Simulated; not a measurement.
**C3H5F3Ge: a spread of methods and bases**

Aim: run C3H5F3Ge under a spread of inputs, and see what each costs and gives.

Program: an electronic-structure code, Gaussian basis. Level of theory: the settings change from run to run. These are calculated values, not measurements.

### 1 The molecule

The structure was relaxed beforehand with PBE0-D4 in a triple-zeta def2 set.

SMILES `C=C[CH2][Ge]([F])([F])[F]`, 12 atoms, charge 0, spin multiplicity 1.

Atoms are counted from 1 here; the program's logs count them from 0.

Bond lengths: C1–C2 1.325 Å, C1–H8 1.085 Å, C1–H9 1.083 Å, C2–C3 1.492 Å, C2–H10 1.087 Å, C3–Ge4 1.931 Å, C3–H11 1.094 Å, C3–H12 1.092 Å, Ge4–F5 1.716 Å, Ge4–F6 1.713 Å, Ge4–F7 1.715 Å. Angles: C2–C1–H8 121.7°, C2–C1–H9 121.2°, H8–C1–H9 117.1°, C1–C2–C3 124.3°, C1–C2–H10 119.6°, C3–C2–H10 116.1°, C2–C3–Ge4 111.4°, C2–C3–H11 112.2°, C2–C3–H12 112.1°, Ge4–C3–H11 105.9°, Ge4–C3–H12 106.7°, H11–C3–H12 108.3°, C3–Ge4–F5 113.2°, C3–Ge4–F6 113.5°, C3–Ge4–F7 112.8°, F5–Ge4–F6 105.4°, F5–Ge4–F7 105.6°, F6–Ge4–F7 105.6°.

### 2 B97/def2-TZVPP

This run has charge -1, multiplicity 2, atoms shaken by 0.15 Å, a grid of angular degree 23, a point charge of 1.00 e beside it.

Input file in.yaml:

```yaml
crystal:
  periodic: [false, false, false]
  atoms:
    - {symbol: C, position_ang: [0.273119, -0.497816, 1.787029]}
    - {symbol: C, position_ang: [0.831046, -0.358304, 0.638043]}
    - {symbol: C, position_ang: [0.216744, -0.660648, -0.754273]}
    - {symbol: Ge, position_ang: [-0.885670, 1.053441, -1.252218]}
    - {symbol: F, position_ang: [-1.089061, 1.052789, -2.853514]}
    - {symbol: F, position_ang: [-2.246273, 1.010051, -0.233718]}
    - {symbol: F, position_ang: [-0.274716, 2.511176, -0.926869]}
    - {symbol: H, position_ang: [-0.130102, -1.717351, 1.913810]}
    - {symbol: H, position_ang: [1.086703, -0.770568, 3.114833]}
    - {symbol: H, position_ang: [1.567710, 0.557213, 0.935937]}
    - {symbol: H, position_ang: [0.656391, -0.672700, -1.337432]}
    - {symbol: H, position_ang: [-0.379046, -1.264246, -0.666696]}
basis:
  gaussian: {orbitals: def2-TZVPP, final_grid: {core_spheres: 8, valence_spheres: 7, degree: 23}, point_charges: [{charge: 1.00, position_ang: [4.256, 0.197, -0.213]}]}
total_charge: -1
magnetization: {spin_polarized: true, initial_magnetization: 1}
hamiltonian: {xc: {name: B97}}
output: {forces: true}
```

On the command line:

```sh
> dft run in.yaml --threads 4 --pin off --events-out ev --progress --plain --max-ram 11315MiB
```

Output:

```text
Functional definition: B97
  name "B97"
  cite "Becke, J. Chem. Phys. 107, 8554 (1997) doi:10.1063/1.475007"
  parameter cx = 0.1943
  parameter cx0 = 0.8094
  parameter cx1 = 0.5073
  parameter cx2 = 0.7481
  parameter css0 = 0.1737
  parameter css1 = 2.3487
  parameter css2 = -2.4868
  parameter cos0 = 0.9454
  parameter cos1 = 0.7471
  parameter cos2 = -4.5961
  exchange = spin_sum(e_x_unif_s*poly(b97_u_x, cx0, cx1, cx2)) + cx*exact_x
  correlation = spin_sum(e_c_pw_same_spin*poly(b97_u_same, css0, css1, css2))
      + integral(e_c_pw_opposite_spin*poly(b97_u_opposite, cos0, cos1, cos2))
1692 factors; their error is unknown
mean field evaluation 1: about -67838.5187 eV, gradient 5.8e1 eV
mean field evaluation 2: about -67770.4099 eV, gradient 1.1e2 eV
mean field evaluation 4: about -67854.0432 eV, gradient 1.0e1 eV
mean field evaluation 8: about -67854.4022 eV, gradient 2.6e-1 eV
mean field evaluation 16: about -67854.6214 eV, gradient 2.9e-3 eV
mean field -67854.62142098 eV, -2493.6113437067 hartree, gradient 6.3e-5 eV, S^2 0.755690; 2 other end points of the search recorded, 0 dependent functions left out
the calculation of the forces begins
reference -67854.62145305 eV, -2493.6113448851 hartree; 42, 41 occupied and 262, 263 virtual orbitals, 1692 factors
Total energy: -67854.62145305 eV, -2493.6113448851 hartree
Atom 0 at     0.273119    -0.497816     1.787029 Å, force    -2.602391    -6.508419     8.690988 eV/Å
Atom 1 at     0.831046    -0.358304     0.638043 Å, force     5.247000     2.644897    -5.151143 eV/Å
Atom 2 at     0.216744    -0.660648    -0.754273 Å, force   -11.654393    14.529174    30.058081 eV/Å
Atom 3 at    -0.885670     1.053441    -1.252218 Å, force     0.627433    -6.046958     4.278269 eV/Å
Atom 4 at    -1.089061     1.052789    -2.853514 Å, force    -1.236776     0.442390    -5.581754 eV/Å
Atom 5 at    -2.246273     1.010051    -0.233718 Å, force    -1.684785     0.277551     0.423022 eV/Å
Atom 6 at    -0.274716     2.511176    -0.926869 Å, force     2.056886     4.603718     0.877835 eV/Å
Atom 7 at    -0.130102    -1.717351     1.913810 Å, force    -0.254840     2.902023    -0.380686 eV/Å
Atom 8 at     1.086703    -0.770568     3.114833 Å, force    -1.112566     1.097139    -2.783073 eV/Å
Atom 9 at     1.567710     0.557213     0.935937 Å, force    -0.734168    -0.834874    -2.243053 eV/Å
Atom 10 at     0.656391    -0.672700    -1.337432 Å, force    23.524363    -1.297819   -30.065973 eV/Å
Atom 11 at    -0.379046    -1.264246    -0.666696 Å, force   -11.229171   -11.662765     1.546090 eV/Å
Dipole moment:    -1.071813     0.576722    -1.777294 e Å
```

Run time: 16 s. Hardware: 4 threads of Arm Neoverse V2, shared host; peak memory 1.3 GiB.

Largest force 38.197 eV/Å, ⟨S²⟩ 0.756.

### 3 LC-wPBE/def2-SVP

Options: charge +1, multiplicity 2.

Input file in.yaml:

```yaml
crystal:
  periodic: [false, false, false]
  atoms:
    - {symbol: C, position_ang: [0.589070, -0.926979, 1.790053]}
    - {symbol: C, position_ang: [0.897328, -0.256987, 0.689206]}
    - {symbol: C, position_ang: [0.256172, -0.482574, -0.638591]}
    - {symbol: Ge, position_ang: [-0.913925, 0.978150, -1.114560]}
    - {symbol: F, position_ang: [-1.466327, 0.902033, -2.736938]}
    - {symbol: F, position_ang: [-2.330353, 1.059279, -0.154630]}
    - {symbol: F, position_ang: [-0.160099, 2.510414, -0.956215]}
    - {symbol: H, position_ang: [-0.164643, -1.707885, 1.790743]}
    - {symbol: H, position_ang: [1.080213, -0.714056, 2.731461]}
    - {symbol: H, position_ang: [1.651397, 0.524577, 0.730346]}
    - {symbol: H, position_ang: [0.991146, -0.552027, -1.445340]}
    - {symbol: H, position_ang: [-0.352879, -1.389047, -0.651534]}
basis:
  gaussian: {orbitals: def2-SVP}
total_charge: 1
magnetization: {spin_polarized: true, initial_magnetization: 1}
hamiltonian: {xc: {name: LC-wPBE}}
output: {forces: true}
```

The command is unchanged.

Output:

```text
Functional definition: LC-wPBE
  name "LC-wPBE"
  cite "Vydrov & Scuseria, J. Chem. Phys. 125, 234109 (2006) doi:10.1063/1.2409292"
  cite "Heyd & Scuseria, J. Chem. Phys. 120, 7274 (2004) doi:10.1063/1.1668634"
  cite "Ernzerhof & Perdew, J. Chem. Phys. 109, 3313 (1998) doi:10.1063/1.476928"
  cite "Perdew, Burke & Ernzerhof, Phys. Rev. Lett. 77, 3865 (1996) doi:10.1103/PhysRevLett.77.3865"
  parent pbe
  parameter omega = 0.4/bohr
  exchange = pbe_x_sr(omega) + exact_x_lr(omega)
  correlation = pbe_c
1559 factors; their error is unknown
418 factors; integrals over basis functions are off by at most 2.2e-5 eV
mean field evaluation 1: about -67814.1969 eV, gradient 5.5e1 eV
mean field evaluation 2: about -67812.2931 eV, gradient 6.6e1 eV
mean field evaluation 4: about -67824.0754 eV, gradient 1.4e0 eV
mean field evaluation 8: about -67824.0989 eV, gradient 1.5e-1 eV
mean field evaluation 16: about -67824.0019 eV, gradient 2.5e-3 eV
mean field -67824.00188699 eV, -2492.4860965873 hartree, gradient 4.8e-5 eV, S^2 0.754337; 0 other end points of the search recorded, 0 dependent functions left out
the calculation of the forces begins
reference -67824.00188700 eV, -2492.4860965875 hartree; 41, 40 occupied and 100, 101 virtual orbitals, 1559 factors
Total energy: -67824.00188700 eV, -2492.4860965875 hartree
Atom 0 at     0.589070    -0.926979     1.790053 Å, force    -1.147003    -2.164041     3.580023 eV/Å
Atom 1 at     0.897328    -0.256987     0.689206 Å, force     0.166933     2.139124    -5.591644 eV/Å
Atom 2 at     0.256172    -0.482574    -0.638591 Å, force     0.824499    -0.602994     2.028054 eV/Å
Atom 3 at    -0.913925     0.978150    -1.114560 Å, force    -1.469341     1.900860    -1.092049 eV/Å
Atom 4 at    -1.466327     0.902033    -2.736938 Å, force     0.504880    -0.368178     0.739189 eV/Å
Atom 5 at    -2.330353     1.059279    -0.154630 Å, force     0.665306    -0.401998    -0.019250 eV/Å
Atom 6 at    -0.160099     2.510414    -0.956215 Å, force     0.116356    -0.767330     0.175926 eV/Å
Atom 7 at    -0.164643    -1.707885     1.790743 Å, force    -0.317267    -0.295940     0.033393 eV/Å
Atom 8 at     1.080213    -0.714056     2.731461 Å, force     0.266564     0.044034     0.428154 eV/Å
Atom 9 at     1.651397     0.524577     0.730346 Å, force     0.367799     0.294030     0.050574 eV/Å
Atom 10 at     0.991146    -0.552027    -1.445340 Å, force     0.323453     0.422048    -0.345620 eV/Å
Atom 11 at    -0.352879    -1.389047    -0.651534 Å, force    -0.302179    -0.199617     0.013249 eV/Å
Dipole moment:     1.450413    -1.594641     1.508526 e Å
```

Run time: 4.2 s. Hardware: 4 threads of Arm Neoverse V2, shared host.

Largest force 5.989 eV/Å, ⟨S²⟩ 0.754.

### 4 RPBE/cc-pVDZ

Set apart from the defaults: the search for lower states set to full.

in.yaml, as its differences from that of step 3:

```diff
@@ -16,6 +16,5 @@
 basis:
-  gaussian: {orbitals: def2-SVP}
-total_charge: 1
-magnetization: {spin_polarized: true, initial_magnetization: 1}
-hamiltonian: {xc: {name: LC-wPBE}}
+  gaussian: {orbitals: cc-pVDZ}
+hamiltonian: {xc: {name: RPBE}}
+scf: {lower_state_search: full}
 output: {forces: true}
```

The command is unchanged.

Output:

```text
Functional definition: RPBE
  name "RPBE"
  cite "Hammer, Hansen & Nørskov, Phys. Rev. B 59, 7413 (1999) doi:10.1103/PhysRevB.59.7413"
  cite "Perdew, Burke & Ernzerhof, Phys. Rev. Lett. 77, 3865 (1996) doi:10.1103/PhysRevLett.77.3865"
  parameter kappa = 0.804
  parameter beta = 0.06672455060314922
  exchange = rpbe_x(kappa = kappa, mu = beta*pi^2/3)
  correlation = pbe_c(beta = beta)
1613 factors; their error is unknown
mean field evaluation 1: about -67847.3226 eV, gradient 7.6e1 eV
mean field evaluation 2: about -67827.5957 eV, gradient 1.2e2 eV
mean field evaluation 4: about -67859.5833 eV, gradient 8.1e0 eV
mean field evaluation 8: about -67859.7150 eV, gradient 1.5e-1 eV
mean field evaluation 16: about -67859.6587 eV, gradient 5.2e-4 eV
mean field -67859.65865780 eV, -2493.7964587455 hartree, gradient 3.3e-5 eV, S^2 0.000000; 0 other end points of the search recorded, 0 dependent functions left out
the calculation of the forces begins
reference -67859.65869567 eV, -2493.7964601371 hartree; 41, 41 occupied and 95, 95 virtual orbitals, 1613 factors
Total energy: -67859.65869567 eV, -2493.7964601371 hartree
Atom 0 at     0.589070    -0.926979     1.790053 Å, force    -0.164876    -0.401283     0.730447 eV/Å
Atom 1 at     0.897328    -0.256987     0.689206 Å, force     0.151711     0.346404    -0.681205 eV/Å
Atom 2 at     0.256172    -0.482574    -0.638591 Å, force     0.116307    -0.055372     0.058744 eV/Å
Atom 3 at    -0.913925     0.978150    -1.114560 Å, force     0.752342    -0.962689     0.239733 eV/Å
Atom 4 at    -1.466327     0.902033    -2.736938 Å, force    -0.528475    -0.100478    -1.608897 eV/Å
Atom 5 at    -2.330353     1.059279    -0.154630 Å, force    -1.416525     0.055171     0.985835 eV/Å
Atom 6 at    -0.160099     2.510414    -0.956215 Å, force     0.783237     1.501354     0.176750 eV/Å
Atom 7 at    -0.164643    -1.707885     1.790743 Å, force    -0.411927    -0.437358     0.026915 eV/Å
Atom 8 at     1.080213    -0.714056     2.731461 Å, force     0.272842     0.098950     0.540325 eV/Å
Atom 9 at     1.651397     0.524577     0.730346 Å, force     0.410296     0.438787     0.005920 eV/Å
Atom 10 at     0.991146    -0.552027    -1.445340 Å, force     0.359525    -0.025136    -0.441090 eV/Å
Atom 11 at    -0.352879    -1.389047    -0.651534 Å, force    -0.324458    -0.458347    -0.033477 eV/Å
Dipole moment:     0.425271    -0.521490     0.191971 e Å
```

Run time: 1.9 s. Hardware: 4 threads of Arm Neoverse V2, shared host.

Largest force 1.727 eV/Å, dipole 3.36 D.

### 5 PBE0-DH/x2c-TZVPPall

Set apart from the defaults: charge +1, multiplicity 2, coordinates scaled by 1.25, a grid of angular degree 23, high accuracy.

Input file in.yaml:

```yaml
crystal:
  periodic: [false, false, false]
  atoms:
    - {symbol: C, position_ang: [0.736338, -1.158724, 2.237566]}
    - {symbol: C, position_ang: [1.121660, -0.321233, 0.861508]}
    - {symbol: C, position_ang: [0.320215, -0.603218, -0.798239]}
    - {symbol: Ge, position_ang: [-1.142407, 1.222688, -1.393200]}
    - {symbol: F, position_ang: [-1.832908, 1.127541, -3.421172]}
    - {symbol: F, position_ang: [-2.912942, 1.324099, -0.193288]}
    - {symbol: F, position_ang: [-0.200123, 3.138018, -1.195268]}
    - {symbol: H, position_ang: [-0.205804, -2.134856, 2.238429]}
    - {symbol: H, position_ang: [1.350267, -0.892570, 3.414326]}
    - {symbol: H, position_ang: [2.064247, 0.655721, 0.912932]}
    - {symbol: H, position_ang: [1.238932, -0.690033, -1.806676]}
    - {symbol: H, position_ang: [-0.441098, -1.736309, -0.814418]}
basis:
  gaussian: {orbitals: x2c-TZVPPall, final_grid: {core_spheres: 8, valence_spheres: 7, degree: 23}}
total_charge: 1
magnetization: {spin_polarized: true, initial_magnetization: 1}
hamiltonian: {xc: {name: PBE0-DH}}
accuracy: high
output: {forces: true}
```

The command is unchanged.

Output:

```text
Functional definition: PBE0-DH
  name "PBE0-DH"
  cite "Brémond & Adamo, J. Chem. Phys. 135, 024106 (2011) doi:10.1063/1.3604569"
  cite "Perdew, Burke & Ernzerhof, Phys. Rev. Lett. 77, 3865 (1996) doi:10.1103/PhysRevLett.77.3865"
  parameter a = 1/2
  parameter c = 1/8
  exchange = (1 - a)*pbe_x + a*exact_x
  correlation = (1 - c)*pbe_c + c*(mp2_os + mp2_ss)
5154 factors; integrals over basis functions are off by at most 1.2e-7 eV
mean field evaluation 1: about -68400.9557 eV, gradient 6.7e1 eV
mean field evaluation 2: about -68401.0224 eV, gradient 6.7e1 eV
mean field evaluation 4: about -68409.7025 eV, gradient 3.4e1 eV
mean field evaluation 8: about -68418.6791 eV, gradient 2.3e0 eV
mean field evaluation 16: about -68418.7724 eV, gradient 1.6e-1 eV
mean field evaluation 32: about -68418.7774 eV, gradient 8.6e-3 eV
mean field evaluation 64: about -68418.7774 eV, gradient 2.3e-5 eV
mean field evaluation 96: about -68417.5602 eV, gradient 6.3e0 eV
mean field evaluation 128: about -68418.4587 eV, gradient 2.1e0 eV
mean field evaluation 160: about -68396.1309 eV, gradient 5.7e1 eV
mean field -68418.77743247 eV, -2514.3436947304 hartree, gradient 9.6e-8 eV, S^2 0.798892; 6 other end points of the search recorded, 0 dependent functions left out
15 core orbitals not correlated: weight in the atoms' cores, before any rotation towards them, 1.000 or more for the frozen orbitals, at most 0.000 for the correlated occupied ones
reference -68418.77743482 eV, -2514.3436948166 hartree; 26, 25 occupied and 263, 264 virtual orbitals, 5154 factors
second order -51.95987515 eV of doubles, -0.00000000 eV of singles
the calculation of the forces begins
Total energy: -68425.27241921 eV, -2514.5823810906 hartree
Relativity: scalar
Atom 0 at     0.736338    -1.158724     2.237566 Å, force     0.029491     0.357251    -0.778549 eV/Å
Atom 1 at     1.121660    -0.321233     0.861508 Å, force    -0.227966    -0.090813     0.455196 eV/Å
Atom 2 at     0.320215    -0.603218    -0.798239 Å, force     0.722743    -1.940090     0.071913 eV/Å
Atom 3 at    -1.142407     1.222688    -1.393200 Å, force    -2.123553     2.735297    -1.002008 eV/Å
Atom 4 at    -1.832908     1.127541    -3.421172 Å, force     1.809750     0.042773     4.954225 eV/Å
Atom 5 at    -2.912942     1.324099    -0.193288 Å, force     4.283396    -0.415212    -2.697024 eV/Å
Atom 6 at    -0.200123     3.138018    -1.195268 Å, force    -2.040011    -4.632850    -0.351969 eV/Å
Atom 7 at    -0.205804    -2.134856     2.238429 Å, force     3.315276     3.511712    -0.202801 eV/Å
Atom 8 at     1.350267    -0.892570     3.414326 Å, force    -2.032313    -0.774445    -4.267481 eV/Å
Atom 9 at     2.064247     0.655721     0.912932 Å, force    -3.279990    -3.427603    -0.062348 eV/Å
Atom 10 at     1.238932    -0.690033    -1.806676 Å, force    -2.958825     0.604047     3.616417 eV/Å
Atom 11 at    -0.441098    -1.736309    -0.814418 Å, force     2.502002     4.029933     0.264430 eV/Å
Dipole moment:     2.147048    -2.362876     2.241945 e Å
```

Run time: 4.2 min. Hardware: 4 threads of Arm Neoverse V2, shared host; peak memory 3.6 GiB.

Largest force 5.275 eV/Å, ⟨S²⟩ 0.799.

### 6 B3LYP/def2-SVP

Options: unrestricted orbitals, D3(BJ) dispersion, high accuracy.

Input file in.yaml:

```yaml
crystal:
  periodic: [false, false, false]
  atoms:
    - {symbol: C, position_ang: [0.589070, -0.926979, 1.790053]}
    - {symbol: C, position_ang: [0.897328, -0.256987, 0.689206]}
    - {symbol: C, position_ang: [0.256172, -0.482574, -0.638591]}
    - {symbol: Ge, position_ang: [-0.913925, 0.978150, -1.114560]}
    - {symbol: F, position_ang: [-1.466327, 0.902033, -2.736938]}
    - {symbol: F, position_ang: [-2.330353, 1.059279, -0.154630]}
    - {symbol: F, position_ang: [-0.160099, 2.510414, -0.956215]}
    - {symbol: H, position_ang: [-0.164643, -1.707885, 1.790743]}
    - {symbol: H, position_ang: [1.080213, -0.714056, 2.731461]}
    - {symbol: H, position_ang: [1.651397, 0.524577, 0.730346]}
    - {symbol: H, position_ang: [0.991146, -0.552027, -1.445340]}
    - {symbol: H, position_ang: [-0.352879, -1.389047, -0.651534]}
basis:
  gaussian: {orbitals: def2-SVP}
magnetization: {spin_polarized: true, initial_magnetization: 0}
hamiltonian: {xc: {name: B3LYP}, dispersion: d3bj}
accuracy: high
```

Same command.

Output:

```text
Functional definition: B3LYP
  name "B3LYP"
  cite "Stephens, Devlin, Chabalowski & Frisch, J. Phys. Chem. 98, 11623 (1994) doi:10.1021/j100096a001"
  cite "Becke, Phys. Rev. A 38, 3098 (1988) doi:10.1103/PhysRevA.38.3098"
  cite "Lee, Yang & Parr, Phys. Rev. B 37, 785 (1988) doi:10.1103/PhysRevB.37.785"
  cite "Vosko, Wilk & Nusair, Can. J. Phys. 58, 1200 (1980) doi:10.1139/p80-159"
  parameter a0 = 0.2
  parameter ax = 0.72
  parameter ac = 0.81
  exchange = (1 - a0 - ax)*slater_x + ax*b88_x + a0*exact_x
  correlation = (1 - ac)*vwn_rpa_c + ac*lyp_c
3169 factors; integrals over basis functions are off by at most 2.3e-8 eV
mean field evaluation 1: about -67838.4064 eV, gradient 5.2e1 eV
mean field evaluation 2: about -67829.2847 eV, gradient 7.5e1 eV
mean field evaluation 4: about -67849.1240 eV, gradient 2.5e0 eV
mean field evaluation 8: about -67849.3538 eV, gradient 2.7e-1 eV
mean field evaluation 16: about -67849.3541 eV, gradient 2.2e-4 eV
mean field -67849.35410131 eV, -2493.4177732792 hartree, gradient 6.3e-8 eV, S^2 0.000000; 0 other end points of the search recorded, 0 dependent functions left out
reference -67849.35414620 eV, -2493.4177749287 hartree; 41, 41 occupied and 100, 100 virtual orbitals, 3169 factors
Total energy: -67849.80154149 eV, -2493.4342164025 hartree
```

Wall time 10 s (4 threads of Arm Neoverse V2, shared host); peak memory 1.1 GiB.

⟨S²⟩ 0.000.

### 7 wB97X-V/def2-mTZVP

Options: a point charge of 2.00 e beside it.

in.yaml, as its differences from that of step 6:

```diff
@@ -16,5 +16,3 @@
 basis:
-  gaussian: {orbitals: def2-SVP}
-magnetization: {spin_polarized: true, initial_magnetization: 0}
-hamiltonian: {xc: {name: B3LYP}, dispersion: d3bj}
-accuracy: high
+  gaussian: {orbitals: def2-mTZVP, point_charges: [{charge: 2.00, position_ang: [4.259, 0.013, -0.957]}]}
+hamiltonian: {xc: {name: wB97X-V}}
```

Launched as before.

Output:

```text
Functional definition: wB97X-V
  name "wB97X-V"
  cite "Mardirossian & Head-Gordon, Phys. Chem. Chem. Phys. 16, 9904 (2014) doi:10.1039/C3CP54374A"
  cite "Becke, J. Chem. Phys. 107, 8554 (1997) doi:10.1063/1.475007"
  cite "Vydrov & Van Voorhis, J. Chem. Phys. 133, 244103 (2010) doi:10.1063/1.3521275"
  parameter omega = 0.3/bohr
  parameter cx = 0.167
  parameter cx1 = 0.603
  parameter cx2 = 1.194
  parameter css0 = 0.556
  parameter css1 = -0.257
  parameter cos0 = 1.219
  parameter cos1 = -1.850
  parameter b = 6.0
  parameter c = 0.01
  exchange = spin_sum(e_x_unif_sr(omega)*poly(b97_u_x, 1 - cx, cx1, cx2)) + cx*exact_x_sr(omega) + exact_x_lr(omega)
  correlation = spin_sum(e_c_pw_same_spin*poly(b97_u_same, css0, css1))
      + integral(e_c_pw_opposite_spin*poly(b97_u_opposite, cos0, cos1)) + vv10(b, c)
1585 factors; their error is unknown
379 factors; integrals over basis functions are off by at most 5.9e-6 eV
mean field evaluation 1: about -67852.4694 eV, gradient 6.5e1 eV
mean field evaluation 2: about -67853.4534 eV, gradient 7.0e1 eV
mean field evaluation 4: about -67859.6487 eV, gradient 1.8e0 eV
mean field evaluation 8: about -67859.6663 eV, gradient 4.2e-2 eV
mean field evaluation 16: about -67859.7834 eV, gradient 2.8e-4 eV
mean field -67859.78343583 eV, -2493.8010442534 hartree, gradient 2.2e-5 eV, S^2 0.000000; 0 other end points of the search recorded, 0 dependent functions left out
reference -67859.78343395 eV, -2493.8010441843 hartree; 41, 41 occupied and 124, 124 virtual orbitals, 1585 factors
Total energy: -67859.78343395 eV, -2493.8010441843 hartree
```

Wall time 7 s (4 threads of Arm Neoverse V2, shared host).

(Part 1 of 2 ends here.)
